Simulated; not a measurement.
# Mg3Si: one candidate structure, part 2 of 2

Where does Mg3Si go from the start given, structure listed in a database for this formula (Pmm2, No. 25)?

DFT PBE, scalar-relativistic, plane waves, PAW. The steps go on from the part before.

## Step 4: Variant: dispersion d3bj

Input file input.yaml:

```yaml
crystal:
  lattice:
    - [3.2421827865, 0.0, 0.0]
    - [0.0, 4.8008506007, 0.0]
    - [0.0, 0.0, 5.1482951932]
  atoms:
    - { symbol: Mg, position: [0.0, 0.0, 0.6762323733] }
    - { symbol: Mg, position: [0.0, 0.5, 0.3187513607] }
    - { symbol: Mg, position: [0.5, 0.5, 0.8362039405] }
    - { symbol: Si, position: [0.5, 0.0, 0.1688123256] }
basis:
  ecutwfc: 420
kpoints:
  mp_grid: { grid: [14, 10, 10] }
hamiltonian:
  xc: pbe
  dispersion: d3bj
scf:
  occupations: { method: gaussian, width: 0.1 }
output:
  forces: true
  eigenvalues: true
  stress: true
```

Launch:

```
$ dft run input.yaml --threads 1 --pin off --max-ram 2560MiB --backend cpu --events-out ev --progress --plain --runs-dir out
```

Log (excerpt; [...] marks lines left out):

```text
Warning: RAYON_NUM_THREADS=1 ignored (pool sized by the plan → 1); use --threads N
[...]
Pseudopotentials: kind: paw
Pseudopotential: Mg, paw, valence charge 10, recommended cutoff 420 eV (normal), Mg.paw
Pseudopotential: Si, paw, valence charge 4, recommended cutoff 420 eV (normal), Si.paw
Functional definition: PBE
[...]
Crystal: 4 atoms, lattice volume = 80.134 Å³
Basis set: ecut = 420 eV, 1551 PW (Γ), exchange–correlation on 48×72×72 points (8 copies of the dense FFT grid, shifted against one another)
Bands: 21, of which v1, the nominal top of the filled ones, is band 17 counted from 1 (16 counted from 0)
Symmetry: 4 space group operations
Space group: Pmm2 (ITA 25), of the structure as read, at distance tolerance 4.3e-5 Å
k-points: 288 of 1400 (time reversal used)
[...]
SCF iter   1: F=—  HF=-6408.163238 eV  |F-HF|=—  |Δ(HF+E_count)|=         —  Δρ=2.37e-3  dr2=1.68e-2  ethr=1.77e-3  ⟨swp⟩=5.3  Hψ=27493  notcnv=0
[...]
SCF iter   6: F=-6408.158966 eV  HF=-6408.158966 eV  |F-HF|=1.10e-8  |Δ(HF+E_count)|=   4.23e-7  Δρ=5.40e-6  dr2=2.93e-8  ethr=2.94e-10  ⟨swp⟩=3.9  Hψ=23062  notcnv=0
[...]
SCF converged after 6 iterations
Free energy (F): -6408.158966 eV
[...]
E sigma→0 (E₀):  -6408.155466 eV
Entropy (-TS):   -0.007000 eV (-1.750 meV/atom)
Fermi energy:    6.888337 eV
[...]
--- Forces (eV/Å), atoms counted from 1 ---
  atom   1  Mg    -0.00000000     0.00000000    -0.00449388
  atom   2  Mg     0.00000000    -0.00000000     0.00129416
  atom   3  Mg     0.00000000    -0.00000000     0.00115050
  atom   4  Si     0.00000000    -0.00000000     0.00204977
[...]
--- Stress (GPa, compression-positive) ---
       -2.549852       0.000000       0.000000
        0.000000      -2.594003       0.000000
        0.000000       0.000000      -2.572105
  P = ⅓ Tr σ = -2.5720 GPa (-25.720 kbar)
--- Band table (eV; the first three rows and the last of 288) ---
[... band rows left out ...]
[...]
```

It took 36 s on 1 thread of Arm Neoverse V1, shared host; peak memory 0.66 GiB.

```
    run     ending                                     energy change  pressure (GPa)  gap (eV)  force (eV/Å)  cycles    time
 step 3  converged                                                 0             0.0      0.00          0.00       -  10 min
variant  converged  -319.3 meV/atom (offset of the dispersion model)            -2.6      0.00          0.00       6    36 s
```

Changing the dispersion term moves the energy by -319.3 meV/atom, and the pressure goes from 0.0 to -2.6 GPa. The dispersion term adds attraction between atoms and pulls the pressure down.

## Step 5: Results

This closing draws on all 2 parts. Changes of volume or cell count from the first structure of part 1.

Formation energies count from the elements, computed with the same settings in runs not shown here.

```
                          quantity                                                                      value
                              cell  a = 3.242 Å, b = 4.801 Å, c = 5.148 Å, α = 90.00°, β = 90.00°, γ = 90.00°
                       space group                                                              Pmm2 (No. 25)
                            volume                                                              20.03 Å³/atom
                   gap on the mesh                                                               none (metal)
formation energy from the elements                                                             +0.084 eV/atom
```

**Reading.** The space group stayed Pmm2, and from the first guess the volume went from 20.05 to 20.03 Å³/atom. The formation energy of +0.08 eV/atom is positive, so the elements lie lower than this structure; another structure of the compound can lie lower.
